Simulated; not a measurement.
# GdRu2Si2 (I4/mmm): equation of state, part 3 of 4

Aim: the bulk modulus of GdRu2Si2 (I4/mmm) from energies at several volumes around the relaxed one, with shape and atoms relaxed at each.

DFT PBE+U (U_eff = 6 eV on Gd 4f), scalar-relativistic, plane waves, PAW.

### Step 4. Volume × 0.960

input.yaml reads:

```yaml
crystal:
  lattice:
    - [-2.0638689769, 2.0638689769, -4.7881991349]
    - [-2.0638689769, 2.0638689769, 4.7881991349]
    - [4.1218137692, 4.1218137692, 0.0]
  atoms:
    - { symbol: Gd, position: [0.0, 0.0, 0.0], spin: 7.79 }
    - { symbol: Si, position: [-0.3691693553, 0.3691693553, 0.0] }
    - { symbol: Si, position: [-0.6308306447, 0.6308306447, 0.0] }
    - { symbol: Ru, position: [-0.5, 0.0, 0.25] }
    - { symbol: Ru, position: [0.0, 0.5, 0.25] }
    - { symbol: Gd, position: [0.5, 0.5, 0.5], spin: -7.79 }
    - { symbol: Si, position: [0.1308306453, 0.8691693547, 0.5] }
    - { symbol: Si, position: [-0.1308306453, 1.1308306453, 0.5] }
    - { symbol: Ru, position: [0.0, 0.5, 0.75] }
    - { symbol: Ru, position: [0.5, 1.0, 0.75] }
basis:
  ecutwfc: 300
  ecutrho_ratio: 4
kpoints:
  mp_grid: { grid: [4, 4, 4] }
hamiltonian:
  xc: pbe
  hubbard:
    sites:
      - { species: Gd, l: f, u_eff: 6.0, starting_ns: start.occupation_matrices }
    ns_hold: { iters: 6 }
scf:
  occupations: { method: gaussian, width: 0.05 }
  lower_state_search: "off"
output:
  forces: true
  stress: true
  eigenvalues: true
  populations: true
magnetization:
  spin_polarized: true
relax:
  f_tol: 0.01
  max_steps: 40
  cell: { stress_tol: 0.1, fix: [volume] }
```

The open shells start from the occupation matrices of the run at the neighbouring geometry (file start.occupation_matrices).

The run is started by

```
dft run input.yaml --threads 2 --pin off --max-ram 5120MiB --backend cpu --events-out ev --progress --plain --runs-dir out
```

Log:

```text
Warning: basis.ecutwfc = 300 eV is below the records' recommended 420 eV, and the density's cutoff is lower with it unless basis.ecutrho_ratio is high enough to keep the records' density cutoff: compare with a run at a higher cutoff
Warning: basis.ecutrho_ratio = 4 (ecutrho = 1200 eV) is below the records' recommended 1680 eV
Warning: RAYON_NUM_THREADS=2 ignored (pool sized by the plan → 2); use --threads N
Gd: projections on atomic orbitals take those of the free atom [Kr 4d10] 4f7 5s2 5p6 5d1 6s2, of charge +0.00 (hamiltonian.pseudopotentials.projection_atoms); the dataset's partial waves leave at most 2.5e-4 of an orbital's norm unspanned inside its sphere
Si: projections on atomic orbitals take those of the free atom [Ne] 3s2 3p2, of charge +0.00 (hamiltonian.pseudopotentials.projection_atoms); the dataset's partial waves leave at most 6.1e-8 of an orbital's norm unspanned inside its sphere
Ru: projections on atomic orbitals take those of the free atom [Ar 3d10] 4s2 4p6 4d7 5s1, of charge +0.00 (hamiltonian.pseudopotentials.projection_atoms); the dataset's partial waves leave at most 8.1e-6 of an orbital's norm unspanned inside its sphere
hamiltonian.hubbard.sites[].starting_ns: atoms 0, 5 take their starting occupation matrices from start.occupation_matrices, whose run converged (SHA-256 )
Engine: dft, x86_64-unknown-linux-gnu
Pseudopotentials: kind: paw
Pseudopotential: Gd, paw, valence charge 18, recommended cutoff 420 eV (normal), Gd.paw
Pseudopotential: Si, paw, valence charge 4, recommended cutoff 420 eV (normal), Si.paw
Pseudopotential: Ru, paw, valence charge 16, recommended cutoff 420 eV (normal), Ru.paw
Functional definition: PBE
  parameter kappa = 0.804
  parameter beta = 0.06672455060314922
  exchange = pbe_x(kappa = kappa, mu = beta*pi^2/3)
  correlation = pbe_c(beta = beta)
Crystal: 10 atoms, lattice volume = 162.931 Å³
Basis set: ecut = 300 eV, 1917 PW (Γ), exchange–correlation on 64×64×72 points (8 copies of the dense FFT grid, shifted against one another)
Bands: 79, of which v1, the nominal top of the filled ones, is band 58 counted from 1 (57 counted from 0)
Symmetry: 8 space group operations
Space group: Cmmm (ITA 65), of the structure as read, at distance tolerance 5.5e-5 Å
Magnetic group: BNS 65.490 (UNI 588), of the structure as read, at distance tolerance 5.5e-5 Å
k-points: 21 of 64
Non-local potential: Gd, projectors of the file, l = 0: 3, l = 1: 2, l = 2: 2, l = 3: 3
Non-local potential: Si, projectors of the file, l = 0: 2, l = 1: 2, l = 2: 2
Non-local potential: Ru, projectors of the file, l = 0: 3, l = 1: 2, l = 2: 2, l = 3: 1
PAW form: soft (Blöchl's): semilocal exchange-correlation on the pseudo side does not see the compensation charge
PAW one-centre angular grid: Gd, 590 points (default); XC on 64 Gauss nodes
PAW one-centre angular grid: Si, 110 points (default); XC on 64 Gauss nodes
PAW one-centre angular grid: Ru, 590 points (default); XC on 64 Gauss nodes
Initial density: superposition of atomic densities (chi_scale 0.1, normalization cell, long waves kept (reshape's long-wave potential 0.00 eV rms))
Starting moments: Σ|m| = 15.58 μB on 2 of 10 sites
Starting magnetic order: antiferromagnet; a translation exchanges its spin sublattices: spin-degenerate at every k-point
Initial wavefunctions: pseudopotential atomic-orbital guess
Functional: x = pbe(κ = 0.804, μ = 0.2195149727645171), c = pbe(β = 0.06672455060314922)
WARN: the translation (0.5, 0.5, 0.5) carries every atom to within crystal.symmetry.tolerance of an atom of its element with the starting moment reversed, but both spin channels are solved: site 1 translated lies 8.49e-10 (fractional; 5.75e-9 Å) from site 6 (counted from 0 in this solve's list of atoms, which can differ from the deck's where the deck declares a space group, asks for a supercell or sets defects), and one channel is solved only where every such distance is under 5.68e-14 (fractional). A two-channel solve makes about twice the Hamiltonian applications of a one-channel solve. Where the deck types every atom, coordinates typed digit for digit as the partner's plus the translation, between 0 and 1 (0.2553 and 0.7553), lie under that distance; relaxed ones, or ones converted from Cartesian, may not. crystal.symmetry.spin_inversion_symmetry: false solves both channels without this notice (see the input reference for what else it changes)
SCF iter   1: F=—  HF=-44732.697772 eV  |F-HF|=—  |Δ(HF+E_count)|=         —  Δρ=1.72e-1 (↑1.72e-1 ↓1.72e-1)  dr2=5.48e1  dr2_m=3.55e1  M=-0.000 μB ∫|m|=15.682 μB  β_m=1.00  ethr=3.10e-3  ⟨swp⟩=5.5  Hψ=11914  notcnv=0  defer=75
preconditioner: auto → Kerker (q_TF=auto, 2.578 Å⁻¹)  [metal: Δε(μ)=0.020 eV  Ē_g=9.673 eV  σ=0.050 eV  W_gap=0.22  n_scr=56 (ndim 8)  ℏωp=26.0 eV  f_vac=0.000  D(μ)=4.76/eV (n_scr^D=28)]
spin=Collinear: Kerker preconditioning applied to the charge; magnetization (m = ρ↑ − ρ↓) channel mixes plain (no charge-response kernel on spin).
SCF iter   2: F=—  HF=-44718.763272 eV  |F-HF|=—  |Δ(HF+E_count)|=    1.39e1  Δρ=3.24e-2 (↑3.24e-2 ↓3.24e-2)  dr2=6.25e0  dr2_m=2.22e-1  M=-0.000 μB ∫|m|=14.838 μB  β_m=0.30  ethr=3.10e-3  ⟨swp⟩=3.0  Hψ=6527  notcnv=0  defer=642
SCF iter   3: F=—  HF=-44724.132812 eV  |F-HF|=—  |Δ(HF+E_count)|=    5.37e0  Δρ=1.39e-2 (↑1.39e-2 ↓1.39e-2)  dr2=6.33e-1  dr2_m=1.20e-1  M=-0.000 μB ∫|m|=14.688 μB  β_m=0.30  ethr=3.10e-3  ⟨swp⟩=2.5  Hψ=5252  notcnv=0  defer=666
SCF iter   4: F=—  HF=-44727.102670 eV  |F-HF|=—  |Δ(HF+E_count)|=    2.97e0  Δρ=7.69e-3 (↑7.69e-3 ↓7.69e-3)  dr2=1.09e-1  dr2_m=5.98e-2  M=-0.000 μB ∫|m|=14.662 μB  β_m=0.30  ethr=5.46e-4  ⟨swp⟩=2.3  Hψ=5712  notcnv=0  defer=658
SCF iter   5: F=—  HF=-44728.393395 eV  |F-HF|=—  |Δ(HF+E_count)|=    1.29e0  Δρ=5.29e-3 (↑5.29e-3 ↓5.29e-3)  dr2=9.59e-3  dr2_m=3.74e-2  M=-0.000 μB ∫|m|=14.627 μB  β_m=0.30  ethr=9.42e-5  ⟨swp⟩=2.2  Hψ=5792  notcnv=0  defer=652
SCF iter   6: F=—  HF=-44729.001321 eV  |F-HF|=—  |Δ(HF+E_count)|=   6.08e-1  Δρ=3.35e-3 (↑3.35e-3 ↓3.35e-3)  dr2=4.26e-3  dr2_m=1.55e-2  M=-0.000 μB ∫|m|=14.601 μB  β_m=0.30  ethr=8.27e-6  ⟨swp⟩=2.1  Hψ=5318  notcnv=0  defer=652
Mixer restart at iter 6: flushing history
spin-set hold released at iteration 6 (site moments contracting): the magnetisation degrees of freedom join the quasi-Newton model from the next iteration; the mixer history was flushed
SCF iter   7: F=—  HF=-44729.297779 eV  |F-HF|=—  |Δ(HF+E_count)|=   2.96e-1  Δρ=2.26e-3 (↑2.26e-3 ↓2.26e-3)  dr2=1.68e-3  dr2_m=6.95e-3  M=-0.000 μB ∫|m|=14.578 μB  β_m=0.30  ethr=3.67e-6  ⟨swp⟩=2.2  Hψ=5564  notcnv=0  defer=646
Mixer restart at iter 7: flushing history
SCF iter   8: F=—  HF=-44729.591345 eV  |F-HF|=—  |Δ(HF+E_count)|=         —  Δρ=6.95e-4 (↑6.95e-4 ↓6.95e-4)  dr2=8.89e-4  dr2_m=5.90e-4  M=-0.000 μB ∫|m|=14.519 μB  β_m=0.30  ethr=1.45e-6  ⟨swp⟩=2.6  Hψ=5321  notcnv=0  defer=646
SCF iter   9: F=—  HF=-44729.591320 eV  |F-HF|=—  |Δ(HF+E_count)|=   2.45e-5  Δρ=5.05e-4 (↑5.05e-4 ↓5.05e-4)  dr2=2.79e-4  dr2_m=3.45e-4  M=-0.000 μB ∫|m|=14.515 μB  β_m=0.56  ethr=7.67e-7  ⟨swp⟩=2.0  Hψ=4352  notcnv=0  defer=646
SCF iter  10: F=—  HF=-44729.591473 eV  |F-HF|=—  |Δ(HF+E_count)|=   1.53e-4  Δρ=1.24e-4 (↑1.24e-4 ↓1.24e-4)  dr2=6.00e-5  dr2_m=1.79e-5  M=-0.000 μB ∫|m|=14.506 μB  β_m=0.63  ethr=2.41e-7  ⟨swp⟩=2.0  Hψ=4927  notcnv=0  defer=646
SCF iter  11: F=—  HF=-44729.591483 eV  |F-HF|=—  |Δ(HF+E_count)|=   9.85e-6  Δρ=3.12e-5 (↑3.12e-5 ↓3.12e-5)  dr2=6.41e-6  dr2_m=3.72e-7  M=-0.000 μB ∫|m|=14.502 μB  β_m=0.73  ethr=5.17e-8  ⟨swp⟩=2.0  Hψ=5354  notcnv=0  defer=646
SCF iter  12: F=—  HF=-44729.591483 eV  |F-HF|=—  |Δ(HF+E_count)|=   8.37e-8  Δρ=1.60e-5 (↑1.60e-5 ↓1.60e-5)  dr2=3.82e-6  dr2_m=4.01e-8  M=-0.000 μB ∫|m|=14.501 μB  β_m=0.73  ethr=5.53e-9  ⟨swp⟩=2.0  Hψ=4697  notcnv=0  defer=646
iter 13 did not close the SCF: its close was put off until two iterations running show no level that it waits for move by more than its bar (scf_convergence_deferred on its scf_iter line)
SCF iter  13: F=-44729.591483 eV  HF=-44729.591483 eV  |F-HF|=2.05e-8  |Δ(HF+E_count)|=   3.28e-7  Δρ=3.13e-6 (↑3.12e-6 ↓3.13e-6)  dr2=5.87e-8  dr2_m=1.89e-9  M=-0.000 μB ∫|m|=14.500 μB  β_m=0.86  ethr=8.62e-11  ⟨swp⟩=11.7  Hψ=20552  notcnv=0
iter 14 did not close the SCF: its close was put off until two iterations running show no level that it waits for move by more than its bar (scf_convergence_deferred on its scf_iter line)
SCF iter  14: F=-44729.591483 eV  HF=-44729.591483 eV  |F-HF|=2.10e-9  |Δ(HF+E_count)|=   6.27e-9  Δρ=5.83e-7 (↑5.83e-7 ↓5.83e-7)  dr2=4.37e-9  dr2_m=6.40e-11  M=-0.000 μB ∫|m|=14.500 μB  β_m=0.93  ethr=5.06e-11  ⟨swp⟩=1.4  Hψ=8438  notcnv=0
SCF iter  15: F=-44729.591483 eV  HF=-44729.591483 eV  |F-HF|=1.89e-10  |Δ(HF+E_count)|=  2.62e-10  Δρ=2.32e-7 (↑2.32e-7 ↓2.32e-7)  dr2=5.47e-10  dr2_m=1.08e-11  M=-0.000 μB ∫|m|=14.500 μB  ethr=3.76e-12  ⟨swp⟩=1.0  Hψ=8378  notcnv=0
SCF 1 converged in 15 iterations: F = -44729.591483 eV  dr2 = 5.47e-10
relax step   1: F+E_penalty+E_count = -44729.59148263 eV  Δ(F+E_penalty+E_count) = +0.000e0 eV  max|allowed force component| = 1.841e-1 eV/Å  Δτ_max = 0.0000 Å  P = +6.747 GPa  Ω = 162.931 Å³  fix = [volume]  reactions: volume +6.747 GPa  (15 SCF iters, dr2 threshold 1.00e-7 eV, accepted)
[... 17 lines left out ...]
relax step   2: F+E_penalty+E_count = -44729.59512148 eV  Δ(F+E_penalty+E_count) = -3.639e-3 eV  max|allowed force component| = 6.718e-2 eV/Å  Δτ_max = 0.0063 Å  P = +6.481 GPa  Ω = 162.931 Å³  energy of the carried Pulay correction = -1.976e-15 eV  fix = [volume]  reactions: volume +6.481 GPa  (7 SCF iters, dr2 threshold 1.00e-6 eV, accepted)
[... 12 lines left out ...]
relax step   3: F+E_penalty+E_count = -44729.59498235 eV  Δ(F+E_penalty+E_count) = +1.391e-4 eV  max|allowed force component| = 4.224e-2 eV/Å  Δτ_max = 0.0077 Å  P = +6.293 GPa  Ω = 162.931 Å³  energy of the carried Pulay correction = +1.016e-12 eV  fix = [volume]  (7 SCF iters, dr2 threshold 2.82e-7 eV, rejected (line search))
[... 19 lines left out ...]
relax step   4: F+E_penalty+E_count = -44729.59577100 eV  Δ(F+E_penalty+E_count) = -6.495e-4 eV  max|allowed force component| = 1.138e-3 eV/Å  Δτ_max = 0.0043 Å  P = +6.355 GPa  Ω = 162.931 Å³  energy of the carried Pulay correction = +5.019e-13 eV  fix = [volume]  reactions: volume +6.355 GPa  (11 SCF iters, accepted)
[... 13 lines left out ...]
relax step   5: F+E_penalty+E_count = -44729.59333619 eV  Δ(F+E_penalty+E_count) = +2.435e-3 eV  max|allowed force component| = 1.703e-3 eV/Å  Δτ_max = 0.0000 Å  P = +6.352 GPa  Ω = 162.931 Å³  fix = [volume]  reactions: volume +6.352 GPa  stress off target by 3.99e-2 GPa on what of the cell is left free  SCF on the basis re-selected at this cell (its energy is not comparable with the rows above)  (7 SCF iters)
basis re-selected at this cell: Δ(F+E_penalty+E_count) = +2.435e-3 eV, ΔP = -0.004 GPa vs the last step (what re-selecting the basis moved, of the pressure what is left beyond the Pulay correction that the steps carried, after the strain that the cell walked since its last selection, with what the two solves' SCF thresholds leave and, on support functions, any second-order correction that the steps lacked; it is no measure of the basis error at this ecutwfc). This SCF's stress stands 3.99e-2 GPa from its target on what of the cell is left free (relax.cell.stress_tol is 1.00e-1 GPa) and its largest allowed force component is 1.70e-3 eV/Å (relax.f_tol is 1.00e-2 eV/Å): within both
SCF converged after 7 iterations
Stability not checked: this state was not tested for a lower state beside it, because at the end of the SCF the Hubbard occupations were still held fixed (held_rows; see scf.lower_state_search)
Magnetization: -0.0000 μB (58.0000 up, 58.0000 down)
Absolute magnetization: 14.5028 μB (∫|ρ↑−ρ↓|, with the PAW one-centre terms)
Spin contamination: 7.0879 ħ² per cell (⟨S²⟩ above its minimum at these occupations)
Per-site moments (μB) at R_I (Å): [(7.079898221074877, 1.3030860410649203), (-0.0017930915461230783, 0.9745452799769833), (-0.00179309154612233, 0.9745452799769827), (-7.388805638124977e-8, 0.9745451843959548), (-7.388805609838412e-8, 0.9745451843959545), (-7.079898300386919, 1.3030859761251414), (0.0017930774510214454, 0.9745451843959546), (0.0017930774510210097, 0.9745451843959545), (-7.388805581019482e-8, 0.9745451843959548), (-7.388805618246294e-8, 0.974545184395955)]
Free energy (F): -44729.593336 eV
Harris-Foulkes:  -44729.593336 eV  (|F-HF|=1.46e-11)
Internal energy: -44729.584299 eV  (E = F + TS)
E sigma→0 (E₀):  -44729.588818 eV
Entropy (-TS):   -0.009037 eV (-0.904 meV/atom)
Fermi energy:    16.062893 eV
--- Per-component energies (eV) ---
  E_band       = -436.915680
  E_kinetic    = 3064.715748
  E_local      = -11262.837408  (includes V_loc(G=0)·N_el)
  E_nonlocal   = 2050.467937
  E_hartree    = 4271.464512
  E_xc         = -1466.041526
  E_vxc        = -1671.496240  (∫ρ·V_xc dr)
  E_hubbard    = 0.191787  (on-site DFT+U / exact-exchange correction)
  E_vhub       = -41.758437  (the Hubbard potential's part of the band-sum identity)
  E_paw        = -28797.606453  (= ΣΔE_a)
  E_vpaw       = -1118.931977  (= ΣTr[D̂ρ^β])
  E_aug_tail   = -0.004432  (compensation charges beyond the density's cutoff)
  E_ewald      = -12589.934465
  E_smearing   = -0.009037  (= −TS)
  E_closure    = -0.000000  (closes the sum)
  Σ components = -44729.593336   (vs F -44729.593336, Δ=0.00e0)
  E_U(N_0), held occupations = 0.191767214 eV
--- Specified on-site occupations, and those of the state reported ---
  electrons in the specified blocks: 14.0461 specified, 14.0473 found
  site 0 (l=f) ↓: largest change of an orbital's occupation 0.0002; electrons 0.0270 specified, 0.0279 found; spectral distance 0.0003
  site 5 (l=f) ↑: largest change of an orbital's occupation 0.0002; electrons 0.0270 specified, 0.0279 found; spectral distance 0.0003
  site 5 (l=f) ↓: largest change of an orbital's occupation 0.0001; electrons 6.9960 specified, 6.9958 found; spectral distance 0.0001
  site 0 (l=f) ↑: largest change of an orbital's occupation 0.0001; electrons 6.9960 specified, 6.9958 found; spectral distance 0.0001
--- Forces (eV/Å), atoms counted from 1 ---
  atom   1  Gd     0.00000000     0.00000000     0.00000000
  atom   2  Si    -0.00000000     0.00000000     0.00169982
  atom   3  Si     0.00000000     0.00000000    -0.00169982
  atom   4  Ru    -0.00000285    -0.00000285     0.00000000
  atom   5  Ru    -0.00000285    -0.00000285     0.00000000
  atom   6  Gd     0.00000000     0.00000000     0.00000000
  atom   7  Si    -0.00000000     0.00000000     0.00170306
  atom   8  Si    -0.00000000     0.00000000    -0.00170306
  atom   9  Ru     0.00000285     0.00000285     0.00000000
  atom  10  Ru     0.00000285     0.00000285     0.00000000
  max |Σ_I F_I| component: 2.95e-17 eV/Å
--- Stress (GPa, compression-positive) ---
        6.338292       0.026416       0.000000
        0.026416       6.338292       0.000000
        0.000000       0.000000       6.378884
  P = ⅓ Tr σ = 6.3518 GPa (63.518 kbar)
--- Band table (eV; the first three rows and the last of 42) ---
  k-point 0 ↑: bands = ["-55.9789", "-55.9583", "-55.9577", "-55.9365", "-28.8419", "-26.2043", "-26.1982", "-26.1639", "-26.1619", "-25.9403", "-25.9283", "-25.9213", "-25.9121", "-25.9115", "-25.9058", "-25.8979", "-25.8822", "-25.6827", "-6.2544", "-6.2423", "-6.1291", "-3.9803", "-3.9698", "-3.8623", "5.7455", "7.2215", "8.1761", "8.2034", "8.2137", "8.2178", "8.2578", "8.2668", "8.2810", "8.8936", "9.5573", "10.4199", "11.0142", "11.1320", "12.2329", "12.2366", "12.3100", "13.1084", "13.2792", "13.6813", "13.7507", "13.7638", "14.0842", "14.2271", "14.3937", "14.5076", "14.5102", "15.3024", "15.4735", "15.4912", "15.5297", "15.5956", "15.6094", "15.7822", "15.8525", "15.8531", "16.2030", "17.6858", "18.0528", "18.2658", "18.9577", "18.9610", "19.3532", "19.4063", "19.5220", "19.5265", "19.5499", "19.5571", "20.0226", "20.0362", "20.0643", "20.7733", "20.8538", "21.0972", "21.3334"]
[... 3 lines left out ...]
Occupation matrices written to <dir>
--- Relaxed structure (4 steps of the walk, 3 accepted, 1 SCFs on fresh bases) ---
  F+E_penalty+E_count = -44729.59333619 eV   max|allowed force component| = 1.703e-3 eV/Å   (the final SCF, on the basis selected at the relaxed cell)
  cell:  # Å, volume = 162.9306 Å³
    - [-2.06466745464366, 2.06466745464366, -4.78427613397502]
    - [-2.06466745464366, 2.06466745464366, 4.78427613397502]
    - [4.123598211706967, 4.123598211706967, 1.0900737631031682e-34]
  atoms:
    - { symbol: Gd, position: [9.057285641722563e-21, -9.057285485163498e-21, 2.3517615416583354e-28] }
    - { symbol: Si, position: [-0.370282244781933, 0.370282244781933, 2.3517601806003555e-28] }
    - { symbol: Si, position: [-0.6297177552180673, 0.6297177552180673, 2.3517602602699856e-28] }
    - { symbol: Ru, position: [-0.5, -5.551115123125783e-17, 0.25000002924713255] }
    - { symbol: Ru, position: [5.551115123125783e-17, 0.5, 0.25000002924713255] }
    - { symbol: Gd, position: [0.49999999999999994, 0.49999999999999994, 0.4999999999999998] }
    - { symbol: Si, position: [0.12971775976794025, 0.8702822402320596, 0.4999999999999998] }
    - { symbol: Si, position: [-0.1297177597679403, 1.1297177597679404, 0.4999999999999997] }
    - { symbol: Ru, position: [0.0, 0.5, 0.7499999707528673] }
    - { symbol: Ru, position: [0.5, 1.0, 0.7499999707528674] }
--- Löwdin populations: 10 sites ---
  site symbol       q [e]    m [muB]
     0     Gd     17.6107     7.1889
     1     Si      4.0256    -0.0103
     2     Si      4.0256    -0.0103
     3     Ru     16.0052    -0.0000
     4     Ru     16.0052    -0.0000
     5     Gd     17.6107    -7.1889
     6     Si      4.0256     0.0103
     7     Si      4.0256     0.0103
     8     Ru     16.0052    -0.0000
     9     Ru     16.0052    -0.0000
  spilling = 0.005651 (of n_electrons = 116.000000)
```

Wall time 1.7 min (2 threads of Intel Xeon Platinum 8259CL at 2.50GHz (Skylake/Cascade Lake), shared host); peak memory 0.78 GiB.

Step by step:

```csv
step,energy from step 1 (meV/atom),largest force component (eV/Å),pressure (GPa),volume (Å³/atom)
1,0.0,0.184,6.75,16.293
2,-0.4,0.067,6.48,16.293
3,-0.3,0.042,6.29,16.293
4,-0.4,0.001,6.36,16.293
5,-0.2,0.002,6.35,16.293
```

Step 1 is the start. Step 3 was tried and not accepted. Step 5 repeats the geometry before it on a plane-wave basis chosen anew for the final cell, which shifts the energy by +0.2 meV/atom. The run keeps the 8 symmetry operations that it found, so it can't reach a distortion that breaks them.

In short: volume 16.293 Å³/atom, pressure 6.35 GPa, a metal on this mesh, moments in the atoms' spheres Gd 7.08, -7.08 μB.

(Continued in part 4 of 4.)
